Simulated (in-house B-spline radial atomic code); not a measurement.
# Tl³⁺: highest level by several methods

Aim: see how far minus the highest orbital energy of Tl³⁺ stands from its tabulated ionisation energy, method by method.

The numbers are computed with in-house B-spline radial atomic code version 1 (Dirac-Coulomb, several functionals; spherical all-electron atom at the radial basis limit), except any that are marked as measured or tabulated.

### 1 The system

```
element       : thallium (Z = 81)
charge        : +3
electrons     : 78
configuration : [Xe] 4f14 5d10
nucleus       : Fermi, rms radius 5.476 fm
```

The outer shells:

[Xe] 4f14 5d10
```
[Xe] core
4f [↑↓][↑↓][↑↓][↑↓][↑↓][↑↓][↑↓]
5d [↑↓][↑↓][↑↓][↑↓][↑↓]
```

### 2 PBE, a GGA

Input settings:

```ini
Z = 81
electrons = 78.0
configuration = [Xe] 4f14 5d10
hamiltonian = dirac
method = pbe,pbe
spin_polarised = False
nucleus = fermi
rms_radius = 5.4759
mass_number = 205
atomic_mass = 204.974427318
speed_of_light = 137.035999084
```

### 3 relativistic LDA

The settings differ from step 2 so:

```diff
@@ -4,3 +4,3 @@
 hamiltonian = dirac
-method = pbe,pbe
+method = lda_x_rel,vwn
 spin_polarised = False
```

### 4 PBEsol, a GGA

The settings differ from step 3 so:

```diff
@@ -4,3 +4,3 @@
 hamiltonian = dirac
-method = lda_x_rel,vwn
+method = pbesol
 spin_polarised = False
```

Q: The tabulated ionisation energy is 51.14 ± 0.04 eV (measured; NIST Atomic Spectra Database). What does each method give, and which comes nearest?

As calculated:

| method | rung | total energy (hartree) | −ε highest (eV) | −ε less tabulated (eV) |
| --- | --- | --- | --- | --- |
| relativistic LDA | LDA | -20227.9867 | 43.679 (5d5/2) | -7.461 |
| PBE | GGA | -20281.4767 | 43.381 (5d5/2) | -7.759 |
| PBEsol | GGA | -20275.9740 | 43.405 (5d5/2) | -7.735 |

**Reading.** Tables give 51.14 ± 0.04 eV (measured; NIST Atomic Spectra Database) for the ionisation energy. relativistic LDA misses by -7.461 eV, the least, and PBE by -7.759 eV (15 %), the most. The semilocal levels all lie too high, since self-interaction spoils the long-range potential; for them −ε is no ionisation energy.

**Sources of the measured values.**

From NIST Atomic Spectra Database: ionisation energy of Tl³⁺ 51.14 ± 0.04 eV.

Timing: 3 timed runs behind this took 1.3 to 1.6 s of wall time each, on one thread (processor not recorded).
